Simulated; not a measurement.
# A point defect in AlGaN2: Ga on a N site

What does a Ga on a N site cost in AlGaN2, and how do its neighbours move? It is set in a cell of 36 host atoms, in the charges 0, -1, -2.

Method: DFT PBE, scalar-relativistic, plane waves, PAW.

2 further runs of the same task are left out: 2 set aside as unsound or not needed.

## Step 1: The structure to begin with

Symmetry: P3m1, No. 156, trigonal system. Conventional cell: a = 3.172 Å, b = 3.172 Å, c = 5.143 Å, α = 90.00°, β = 90.00°, γ = 120.00°. Al (site symmetry 3m) has 4 N at 1.91 to 1.92 Å as nearest neighbours. Around Ga (site symmetry 3m) lie 4 N at 1.95 to 1.98 Å. N (site symmetry 3m) has 3 Al at 1.92 Å and 1 Ga at 1.98 Å as nearest neighbours. N (site symmetry 3m) has 1 Al at 1.91 Å and 3 Ga at 1.95 Å as nearest neighbours.

Coordinates:

```
CELL_PARAMETERS angstrom
3.17224 0.00000 0.00000
-1.58612 2.74724 0.00000
0.00000 0.00000 5.14269
ATOMIC_POSITIONS crystal
Al 0.00000 0.00000 0.99930
Ga 0.66667 0.33333 0.49727
N 0.66667 0.33333 0.11166
N 0.00000 0.00000 0.62817
```

It goes back to an entry of the Materials Project, which need not be the stable form.

This cell was relaxed beforehand with the same method: volume 11.20 Å³/atom, gap on the mesh 2.69 eV.

The host's static dielectric tensor, from an earlier linear-response run, has a mean of 9.71.

The perfect supercell (rows -1 -2 -1; -1 1 -1; 2 1 -1 in vectors of this cell) comes from an earlier run at this level (36 atoms, E(σ→0) -45829.2029 eV, gap 3.82 eV on its own mesh).

## Step 2: Setting up the defect

The atom at (0.518, 0.185, 0.185) of the supercell is replaced. The other atoms start on their ideal sites. Its neighbours are 3 Al at 1.92 Å, 1 Ga at 1.98 Å.

## Step 3: Relaxing the defect, charge 0

Input file input.yaml:

```yaml
crystal:
  lattice:
    - [-1.0e-10, -5.4944848187, -5.1426924465]
    - [-4.7583634337, 2.7472424094, -5.1426924465]
    - [4.7583634338, 2.7472424093, -5.1426924465]
  atoms:
    - { symbol: Al, position: [0.0002339405, 0.0002339405, 0.0002339405] }
    - { symbol: Al, position: [0.6669006072, 0.3335672738, 0.0002339405] }
    - { symbol: Al, position: [0.0002339405, 0.6669006072, 0.3335672738] }
    - { symbol: Al, position: [0.0002339405, 0.3335672738, 0.6669006072] }
    - { symbol: Al, position: [0.6669006072, 0.0002339405, 0.3335672738] }
    - { symbol: Al, position: [0.3335672738, 0.6669006072, 0.0002339405] }
    - { symbol: Al, position: [0.3335672738, 0.3335672738, 0.3335672738] }
    - { symbol: Al, position: [0.6669006072, 0.6669006072, 0.6669006072] }
    - { symbol: Al, position: [0.3335672738, 0.0002339405, 0.6669006072] }
    - { symbol: Ga, position: [0.3897974811, 0.0564641478, 0.0564641478] }
    - { symbol: Ga, position: [0.0564641478, 0.3897974811, 0.0564641478] }
    - { symbol: Ga, position: [0.3897974811, 0.7231308145, 0.3897974811] }
    - { symbol: Ga, position: [0.3897974811, 0.3897974811, 0.7231308145] }
    - { symbol: Ga, position: [0.0564641478, 0.0564641478, 0.3897974811] }
    - { symbol: Ga, position: [0.7231308145, 0.7231308145, 0.0564641478] }
    - { symbol: Ga, position: [0.7231308145, 0.3897974811, 0.3897974811] }
    - { symbol: Ga, position: [0.0564641478, 0.7231308145, 0.7231308145] }
    - { symbol: Ga, position: [0.7231308145, 0.0564641478, 0.7231308145] }
    - { symbol: Ga, position: [0.518335356, 0.1850020226, 0.1850020226] }
    - { symbol: "N", position: [0.1850020226, 0.518335356, 0.1850020226] }
    - { symbol: "N", position: [0.518335356, 0.8516686893, 0.518335356] }
    - { symbol: "N", position: [0.518335356, 0.518335356, 0.8516686893] }
    - { symbol: "N", position: [0.1850020226, 0.1850020226, 0.518335356] }
    - { symbol: "N", position: [0.8516686893, 0.8516686893, 0.1850020226] }
    - { symbol: "N", position: [0.8516686893, 0.518335356, 0.518335356] }
    - { symbol: "N", position: [0.1850020226, 0.8516686893, 0.8516686893] }
    - { symbol: "N", position: [0.8516686893, 0.1850020226, 0.8516686893] }
    - { symbol: "N", position: [0.1239443302, 0.1239443302, 0.1239443302] }
    - { symbol: "N", position: [0.7906109968, 0.4572776635, 0.1239443302] }
    - { symbol: "N", position: [0.1239443302, 0.7906109968, 0.4572776635] }
    - { symbol: "N", position: [0.1239443302, 0.4572776635, 0.7906109968] }
    - { symbol: "N", position: [0.7906109968, 0.1239443302, 0.4572776635] }
    - { symbol: "N", position: [0.4572776635, 0.7906109968, 0.1239443302] }
    - { symbol: "N", position: [0.4572776635, 0.4572776635, 0.4572776635] }
    - { symbol: "N", position: [0.7906109968, 0.7906109968, 0.7906109968] }
    - { symbol: "N", position: [0.4572776635, 0.1239443302, 0.7906109968] }
  host:
    lattice:
      - [3.1722422892, 0.0, 0.0]
      - [-1.5861211446, 2.7472424094, 0.0]
      - [0.0, 0.0, 5.1426924465]
    atoms:
      - { symbol: Al, position: [0.0, 0.0, 0.9992981785] }
      - { symbol: Ga, position: [0.6666666667, 0.3333333333, 0.4972742233] }
      - { symbol: "N", position: [0.6666666667, 0.3333333333, 0.1116605988] }
      - { symbol: "N", position: [0.0, 0.0, 0.6281670095] }
basis:
  ecutwfc: 420
  xc_grid: 2
kpoints:
  mp_grid: { grid: [2, 2, 2], shift: [0.5, 0.5, 0.5] }
hamiltonian:
  xc: pbe
scf:
  occupations: { method: gaussian, width: 0.01 }
output:
  forces: true
  stress: false
  eigenvalues: true
  charged_corrections:
    defect_position: [0.51833536, 0.18500202, 0.18500202]
    epsilon: [[9.3107, 0.0, 0.0], [0.0, 9.3107, 0.0], [0.0, 0.0, 10.5146]]
relax:
  adjacent_minimum: "off"
  f_tol: 0.025
  max_steps: 45
```

Run with:

```sh
dft run input.yaml --threads 4 --pin off --max-ram 6144MiB --backend cpu --events-out ev --progress --plain --runs-dir out
```

The log of the run, shortened:

```text
Warning: RAYON_NUM_THREADS=4 ignored (pool sized by the plan → 4); use --threads N
[...]
Pseudopotentials: kind: paw
Pseudopotential: Al, paw, valence charge 3, recommended cutoff 420 eV (normal), Al.paw
Pseudopotential: Ga, paw, valence charge 13, recommended cutoff 420 eV (normal), Ga.paw
Pseudopotential: N, paw, valence charge 5, recommended cutoff 420 eV (normal), N.paw
Functional definition: PBE
[...]
Crystal: 36 atoms, lattice volume = 403.363 Å³
Basis set: ecut = 420 eV, 7913 PW (Γ), exchange–correlation on 108×108×108 points (8 copies of the dense FFT grid, shifted against one another)
Bands: 157, of which v1, the nominal top of the filled ones, is band 121 counted from 1 (120 counted from 0)
[...]
relax step   1: F+E_penalty+E_count = -49213.96962571 eV  Δ(F+E_penalty+E_count) = +0.000e0 eV  max|allowed force component| = 8.905e0 eV/Å  Δτ_max = 0.0000 Å  (11 SCF iters, dr2 threshold 1.56e-5 eV, accepted)
[...]
relax step   4: F+E_penalty+E_count = -49219.47806205 eV  Δ(F+E_penalty+E_count) = -3.207e-1 eV  max|allowed force component| = 2.183e-1 eV/Å  Δτ_max = 0.0482 Å  (6 SCF iters, dr2 threshold 1.00e-4 eV, accepted)
[...]
relax step   5: F+E_penalty+E_count = -49219.48403322 eV  Δ(F+E_penalty+E_count) = -5.971e-3 eV  max|allowed force component| = 3.944e-1 eV/Å  Δτ_max = 0.0375 Å  (6 SCF iters, dr2 threshold 2.98e-6 eV, accepted)
SCF iter   1: F=—  HF=-49219.490373 eV  |F-HF|=—  |Δ(HF+E_count)|=         —  Δρ=6.63e-4  dr2=2.04e-3  ethr=6.29e-6  ⟨swp⟩=3.0  Hψ=638  notcnv=0  defer=63
```

## Step 4: The output, continued: Ga on a N site (c), charge +0, atoms relaxed at the host's cell

The log, continued:

```text
preconditioner: auto → Resta (q_TF=auto, 2.506 Å⁻¹)  ε∞=4.5  [insulator: Δε(μ)=0.325 eV  Ē_g=15.434 eV  σ=0.010 eV  W_gap=0.67  n_scr=94 (ndim 8)  ℏωp=28.8 eV  f_vac=0.000  D(μ)=77.13/eV (n_scr^D=1358)  ε∞_Penn≈4.5]
SCF iter   2: F=—  HF=-49219.489346 eV  |F-HF|=—  |Δ(HF+E_count)|=   1.03e-3  Δρ=3.23e-4  dr2=4.93e-4  ethr=8.43e-7  ⟨swp⟩=2.0  Hψ=516  notcnv=0  defer=63
SCF iter   3: F=—  HF=-49219.489227 eV  |F-HF|=—  |Δ(HF+E_count)|=   1.19e-4  Δρ=4.95e-5  dr2=8.73e-6  ethr=2.04e-7  ⟨swp⟩=2.0  Hψ=420  notcnv=0  defer=63
iter 4 did not close the SCF: its close was put off for the readings that it lacked (scf_convergence_deferred on its scf_iter line)
SCF iter   4: F=-49219.489221 eV  HF=-49219.489229 eV  |F-HF|=7.09e-6  |Δ(HF+E_count)|=   1.39e-6  Δρ=2.98e-5  dr2=2.38e-6  ethr=3.61e-9  ⟨swp⟩=2.0  Hψ=493  notcnv=0  defer=63
iter 5 did not close the SCF: its close was put off for the readings that it lacked (scf_convergence_deferred on its scf_iter line)
SCF iter   5: F=-49219.489226 eV  HF=-49219.489226 eV  |F-HF|=1.26e-8  |Δ(HF+E_count)|=   2.62e-6  Δρ=5.46e-6  dr2=1.36e-7  ethr=9.85e-10  ⟨swp⟩=2.0  Hψ=491  notcnv=0  defer=63
SCF iter   6: F=-49219.489226 eV  HF=-49219.489226 eV  |F-HF|=1.13e-8  |Δ(HF+E_count)|=   3.54e-8  Δρ=2.24e-6  dr2=1.82e-8  ethr=5.63e-11  ⟨swp⟩=7.0  Hψ=1157  notcnv=0
SCF 6 converged in 6 iterations: F = -49219.489226 eV  dr2 = 1.82e-8
relax step   6: F+E_penalty+E_count = -49219.48922593 eV  Δ(F+E_penalty+E_count) = -5.193e-3 eV  max|allowed force component| = 1.889e-2 eV/Å  Δτ_max = 0.0147 Å  (6 SCF iters, dr2 threshold 9.72e-6 eV, accepted)
iter 1 solved again at ethr=9.21e-12 eV; its pass at ethr=3.10e-3 eV (dr2=2.23e-8 eV) is discarded
SCF iter   1: F=—  HF=-49219.489218 eV  |F-HF|=—  |Δ(HF+E_count)|=         —  Δρ=2.55e-6  dr2=2.27e-8  ethr=9.21e-12  ⟨swp⟩=2.0  Hψ=982  notcnv=0
preconditioner: auto → Resta (q_TF=auto, 2.506 Å⁻¹)  ε∞=4.5  [insulator: Δε(μ)=0.330 eV  Ē_g=15.435 eV  σ=0.010 eV  W_gap=0.67  n_scr=94 (ndim 8)  ℏωp=28.8 eV  f_vac=0.000  D(μ)=77.13/eV (n_scr^D=1358)  ε∞_Penn≈4.5]
iter 2 did not close the SCF: its close was put off for the readings that it lacked (scf_convergence_deferred on its scf_iter line)
SCF iter   2: F=-49219.489226 eV  HF=-49219.489226 eV  |F-HF|=4.58e-10  |Δ(HF+E_count)|=   7.83e-6  Δρ=1.35e-6  dr2=7.47e-9  ethr=9.21e-12  ⟨swp⟩=2.0  Hψ=493  notcnv=0
iter 3 did not close the SCF: its close was put off for the readings that it lacked (scf_convergence_deferred on its scf_iter line)
SCF iter   3: F=-49219.489226 eV  HF=-49219.489226 eV  |F-HF|=5.09e-10  |Δ(HF+E_count)|=   1.54e-9  Δρ=8.40e-7  dr2=3.16e-9  ethr=3.09e-12  ⟨swp⟩=2.0  Hψ=412  notcnv=0
iter 4 did not close the SCF: its close was put off for the readings that it lacked (scf_convergence_deferred on its scf_iter line)
SCF iter   4: F=-49219.489226 eV  HF=-49219.489226 eV  |F-HF|=1.46e-10  |Δ(HF+E_count)|=   1.27e-9  Δρ=2.66e-7  dr2=1.93e-10  ethr=1.31e-12  ⟨swp⟩=2.0  Hψ=493  notcnv=0
iter 5 did not close the SCF: its close was put off for the readings that it lacked (scf_convergence_deferred on its scf_iter line)
SCF iter   5: F=-49219.489226 eV  HF=-49219.489226 eV  |F-HF|=2.18e-11  |Δ(HF+E_count)|=  1.46e-11  Δρ=1.19e-7  dr2=4.23e-11  ethr=1.00e-12  ⟨swp⟩=2.0  Hψ=265  notcnv=0
SCF iter   6: F=-49219.489226 eV  HF=-49219.489226 eV  |F-HF|=2.18e-11  |Δ(HF+E_count)|=  4.37e-11  Δρ=5.83e-8  dr2=9.51e-12  ethr=1.00e-12  ⟨swp⟩=1.0  Hψ=573  notcnv=0
SCF 7 converged in 6 iterations: F = -49219.489226 eV  dr2 = 9.51e-12
relax step   7: F+E_penalty+E_count = -49219.48922595 eV  Δ(F+E_penalty+E_count) = -1.305e-8 eV  max|allowed force component| = 1.890e-2 eV/Å  Δτ_max = 0.0000 Å  (6 SCF iters, accepted)
SCF converged after 6 iterations
Free energy (F): -49219.489226 eV
Harris-Foulkes:  -49219.489226 eV  (|F-HF|=2.18e-11)
Internal energy: -49219.485369 eV  (E = F + TS)
E sigma→0 (E₀):  -49219.487298 eV
Entropy (-TS):   -0.003857 eV (-0.107 meV/atom)
Fermi energy:    10.567198 eV
--- Per-component energies (eV) ---
  E_band       = -5.817965
  E_kinetic    = 3649.441683
  E_local      = -24590.475780  (includes V_loc(G=0)·N_el)
  E_nonlocal   = 5143.678310
  E_hartree    = 11238.625242
  E_xc         = -2088.548362
  E_vxc        = -2165.308899  (∫ρ·V_xc dr)
  E_paw        = -26291.121954  (= ΣΔE_a)
  E_vpaw       = -4520.404799  (= ΣTr[D̂ρ^β])
  E_aug_tail   = 0.000797  (compensation charges beyond the density's cutoff)
  E_ewald      = -16281.085304
  E_smearing   = -0.003857  (= −TS)
  E_closure    = -0.000000  (closes the sum)
  Σ components = -49219.489226   (vs F -49219.489226, Δ=0.00e0)
--- Forces (eV/Å), atoms counted from 1 ---
  atom   1  Al     0.00000000     0.00635627     0.00382975
  atom   2  Al     0.00694853     0.00401173     0.00957429
  atom   3  Al    -0.00137001    -0.00079098    -0.00091719
  atom   4  Al     0.00137001    -0.00079098    -0.00091719
  atom   5  Al    -0.00694853     0.00401173     0.00957429
  atom   6  Al     0.00550469    -0.00317814     0.00382975
  atom   7  Al    -0.00000000    -0.00802347     0.00957429
  atom   8  Al     0.00000000     0.00158195    -0.00091719
  atom   9  Al    -0.00550469    -0.00317814     0.00382975
  atom  10  Ga     0.00000000    -0.00000000     0.01869550
  atom  11  Ga     0.00395728    -0.00289809     0.00005644
  atom  12  Ga    -0.00448846    -0.00197806     0.00005644
  atom  13  Ga     0.00448846    -0.00197806     0.00005644
  atom  14  Ga    -0.00395728    -0.00289809     0.00005644
  atom  15  Ga    -0.00053118     0.00487615     0.00005644
  atom  16  Ga     0.00000000     0.00000000     0.00468061
  atom  17  Ga     0.00000000    -0.00000000     0.01889504
  atom  18  Ga     0.00053118     0.00487615     0.00005644
  atom  19  Ga     0.00000000    -0.00000000    -0.00903945
  atom  20  N     -0.00003690     0.00457623    -0.00028552
  atom  21  N      0.00398159    -0.00225616    -0.00028552
  atom  22  N     -0.00398159    -0.00225616    -0.00028552
  atom  23  N      0.00003690     0.00457623    -0.00028552
  atom  24  N      0.00394468    -0.00232008    -0.00028552
  atom  25  N      0.00000000    -0.00000000     0.00914335
  atom  26  N      0.00000000    -0.00000000    -0.01251264
  atom  27  N     -0.00394468    -0.00232008    -0.00028552
  atom  28  N      0.00000000     0.00439722    -0.01197877
  atom  29  N     -0.00061407    -0.00035453    -0.01070950
  atom  30  N      0.00005110     0.00002951     0.00070516
  atom  31  N     -0.00005110     0.00002951     0.00070516
  atom  32  N      0.00061407    -0.00035453    -0.01070950
  atom  33  N      0.00380811    -0.00219861    -0.01197877
  atom  34  N      0.00000000     0.00070906    -0.01070950
  atom  35  N     -0.00000000    -0.00005901     0.00070516
  atom  36  N     -0.00380811    -0.00219861    -0.01197877
  max |Σ_I F_I| component: 8.02e-7 eV/Å
--- Band table (eV) ---
  k-point 0: bands = ["-6.8720", "-6.2805", "-6.2805", "-6.1935", "-6.1244", "-6.1244", "-6.1111", "-5.9659", "-5.9659", "-5.9091", "-5.6450", "-5.6450", "-5.5740", "-5.5740", "-5.4476", "-5.3578", "-5.2487", "-4.6769", "-4.6769", "-4.6093", "-4.6093", "-4.5914", "-4.5914", "-4.5814", "-4.5814", "-4.5805", "-4.5679", "-4.5489", "-4.5446", "-4.5420", "-4.5420", "-4.4931", "-4.4931", "-4.4526", "-4.4526", "-4.4476", "-4.4476", "-4.4309", "-4.4309", "-4.4228", "-4.4050", "-4.3918", "-4.3392", "-4.3392", "-4.2931", "-4.2702", "-4.2702", "-4.2028", "-4.2028", "-4.0976", "-4.0962", "-4.0962", "-3.9380", "-3.8950", "-3.8950", "-3.8250", "-3.7332", "-3.7332", "-3.6560", "-3.5680", "-3.5680", "-3.4667", "-3.2340", "-3.2340", "-3.1567", "-2.7777", "-2.7777", "1.9109", "2.6938", "2.8048", "2.8566", "2.9031", "2.9031", "3.1094", "3.1552", "3.1552", "3.5200", "3.6044", "3.6044", "3.7763", "3.7763", "3.9703", "3.9703", "4.0133", "4.3285", "4.3285", "4.6580", "4.9226", "4.9226", "5.5001", "5.5001", "5.6052", "6.1002", "6.1232", "6.1232", "6.3400", "6.3658", "6.4635", "6.4635", "6.5998", "6.5998", "6.7905", "6.8632", "6.8632", "6.8646", "7.0680", "7.0680", "7.1934", "7.1934", "7.2770", "7.3225", "7.4012", "7.5001", "7.5001", "7.6786", "7.6786", "7.7745", "8.3583", "8.3583", "9.9906", "10.6975", "10.6975", "12.2556", "13.1851", "13.1851", "13.4057", "13.5553", "13.5553", "13.7666", "13.8624", "13.9617", "13.9617", "14.5956", "14.6054", "14.6054", "14.8874", "14.8874", "15.1716", "15.3108", "15.3108", "15.7050", "16.0079", "16.2702", "16.2702", "16.2959", "16.6394", "16.6394", "16.8894", "16.8894", "16.9028", "17.1833", "17.3900", "17.3900", "17.6196", "18.0706", "18.0706", "18.2170"]
  k-point 1: bands = ["-6.7651", "-6.4360", "-6.3127", "-6.2545", "-6.0852", "-6.0757", "-6.0255", "-5.9968", "-5.9911", "-5.8890", "-5.7528", "-5.6796", "-5.5696", "-5.4950", "-5.3931", "-5.3712", "-5.2504", "-4.6552", "-4.6391", "-4.6251", "-4.6184", "-4.6105", "-4.6054", "-4.5917", "-4.5905", "-4.5723", "-4.5658", "-4.5588", "-4.5525", "-4.5403", "-4.5354", "-4.5054", "-4.5015", "-4.4866", "-4.4779", "-4.4668", "-4.4555", "-4.4522", "-4.4368", "-4.4345", "-4.4136", "-4.3990", "-4.3989", "-4.3590", "-4.3251", "-4.2726", "-4.2691", "-4.1425", "-4.1321", "-4.1032", "-4.0113", "-3.9812", "-3.9534", "-3.9302", "-3.8606", "-3.8476", "-3.7513", "-3.7137", "-3.6874", "-3.5419", "-3.5305", "-3.3718", "-3.1373", "-3.1168", "-3.0348", "-2.9654", "-2.9589", "1.8981", "2.2109", "2.4155", "2.4358", "2.6091", "2.8110", "2.9749", "3.1089", "3.2246", "3.3686", "3.5278", "3.6955", "4.0266", "4.0589", "4.2647", "4.5591", "4.8200", "4.8625", "5.0887", "5.1931", "5.3182", "5.3288", "5.3485", "5.4783", "5.6150", "5.6697", "5.8458", "5.9536", "5.9700", "6.1769", "6.3353", "6.3522", "6.4724", "6.5600", "6.6342", "6.6993", "6.7652", "6.8708", "6.9393", "6.9917", "7.0329", "7.1430", "7.2132", "7.2729", "7.2791", "7.3374", "7.4658", "7.6022", "7.6638", "7.9026", "7.9662", "8.1336", "10.1232", "10.2403", "10.5702", "12.5305", "12.9657", "13.2922", "13.5552", "13.8292", "13.9633", "14.0072", "14.2581", "14.3455", "14.4124", "14.5429", "14.7348", "15.0037", "15.1230", "15.1549", "15.4575", "15.5489", "15.7534", "15.9151", "15.9639", "15.9989", "16.2966", "16.2981", "16.3424", "16.5337", "16.8388", "16.8401", "17.0706", "17.1493", "17.3323", "17.3963", "17.4934", "17.6461", "17.7516", "17.9226"]
--- Relaxed structure (7 steps of the walk, 7 accepted, 0 SCFs on fresh bases) ---
  F+E_penalty+E_count = -49219.48922595 eV   max|allowed force component| = 1.890e-2 eV/Å
  atoms:
    - { symbol: Al, position: [-0.009879003671710409, -0.0017164050274446397, -0.0017164050274446397] }
    - { symbol: Al, position: [0.6953937283428617, 0.36206039500952825, -0.019549189441670223] }
    - { symbol: Al, position: [1.6561895067268573e-5, 0.6666832285617341, 0.33524229239381875] }
    - { symbol: Al, position: [1.6561895067324084e-5, 0.3352422923938188, 0.666683228561734] }
    - { symbol: Al, position: [0.6953937283428617, -0.019549189441670223, 0.3620603950095283] }
    - { symbol: Al, position: [0.3316169283058887, 0.6567876629949565, -0.0017164050274446896] }
    - { symbol: Al, position: [0.3137841438916631, 0.36206039500952836, 0.36206039500952836] }
    - { symbol: Al, position: [0.6685756257271525, 0.6666832285617342, 0.6666832285617342] }
    - { symbol: Al, position: [0.3316169283058887, -0.001716405027444523, 0.6567876629949563] }
    - { symbol: Ga, position: [0.3647668578970601, 0.03143352456372668, 0.03143352456372668] }
    - { symbol: Ga, position: [0.06330369363229457, 0.38571891746683074, 0.0593223128371442] }
    - { symbol: Ga, position: [0.3926556461704776, 0.7299703602989612, 0.38571891746683085] }
    - { symbol: Ga, position: [0.3926556461704776, 0.38571891746683085, 0.7299703602989613] }
    - { symbol: Ga, position: [0.06330369363229457, 0.059322312837144175, 0.3857189174668308] }
    - { symbol: Ga, position: [0.7190522508001641, 0.7299703602989613, 0.05932231283714423] }
    - { symbol: Ga, position: [0.7203150739267936, 0.38698174059346024, 0.3869817405934603] }
    - { symbol: Ga, position: [0.05650348712857567, 0.7231701537952424, 0.7231701537952424] }
    - { symbol: Ga, position: [0.7190522508001641, 0.05932231283714423, 0.7299703602989613] }
    - { symbol: Ga, position: [0.5077409176218476, 0.1744075842885142, 0.1744075842885142] }
    - { symbol: N, position: [0.17977887024116865, 0.5209677678420268, 0.18784788865960522] }
    - { symbol: N, position: [0.5211812219929387, 0.8464455369078354, 0.5209677678420269] }
    - { symbol: N, position: [0.5211812219929387, 0.520967767842027, 0.8464455369078354] }
    - { symbol: N, position: [0.17977887024116868, 0.18784788865960528, 0.5209677678420268] }
    - { symbol: N, position: [0.8543011011753603, 0.8464455369078354, 0.18784788865960528] }
    - { symbol: N, position: [0.8526741572257737, 0.5193408238924402, 0.5193408238924402] }
    - { symbol: N, position: [0.18439400824680002, 0.8510606749134668, 0.8510606749134666] }
    - { symbol: N, position: [0.8543011011753603, 0.1878478886596054, 0.8464455369078353] }
    - { symbol: N, position: [0.10398952733964165, 0.12080847658993096, 0.12080847658993096] }
    - { symbol: N, position: [0.8023432697155646, 0.4690099363822313, 0.12510829898167042] }
    - { symbol: N, position: [0.1256471444275455, 0.7923138110942123, 0.4572957556728756] }
    - { symbol: N, position: [0.1256471444275455, 0.4572957556728756, 0.7923138110942122] }
    - { symbol: N, position: [0.8023432697155646, 0.12510829898167053, 0.4690099363822313] }
    - { symbol: N, position: [0.45414180992326425, 0.7706561940063084, 0.12080847658993099] }
    - { symbol: N, position: [0.4584416323150037, 0.4690099363822313, 0.4690099363822312] }
    - { symbol: N, position: [0.7906290890062089, 0.7923138110942122, 0.7923138110942122] }
    - { symbol: N, position: [0.4541418099232643, 0.12080847658993088, 0.7706561940063084] }
```

Run time: 52 s. Hardware: 4 threads of an Arm CPU, shared host; peak memory 0.94 GiB.

The steps of the relaxation:

```
step  energy from step 1 (eV/cell)  largest force component (eV/Å)
   1                        0.0000                          8.9051
   2                       -4.4678                          2.7074
   3                       -5.1877                          1.3285
   4                       -5.5084                          0.2183
   5                       -5.5144                          0.3944
   6                       -5.5196                          0.0189
   7                       -5.5196                          0.0189
```

Step 1 is the start. Step 7 solves the same geometry again.

The atom that moved most is Ga10, by 0.39 Å.

(Continued in part 2 of 3.)
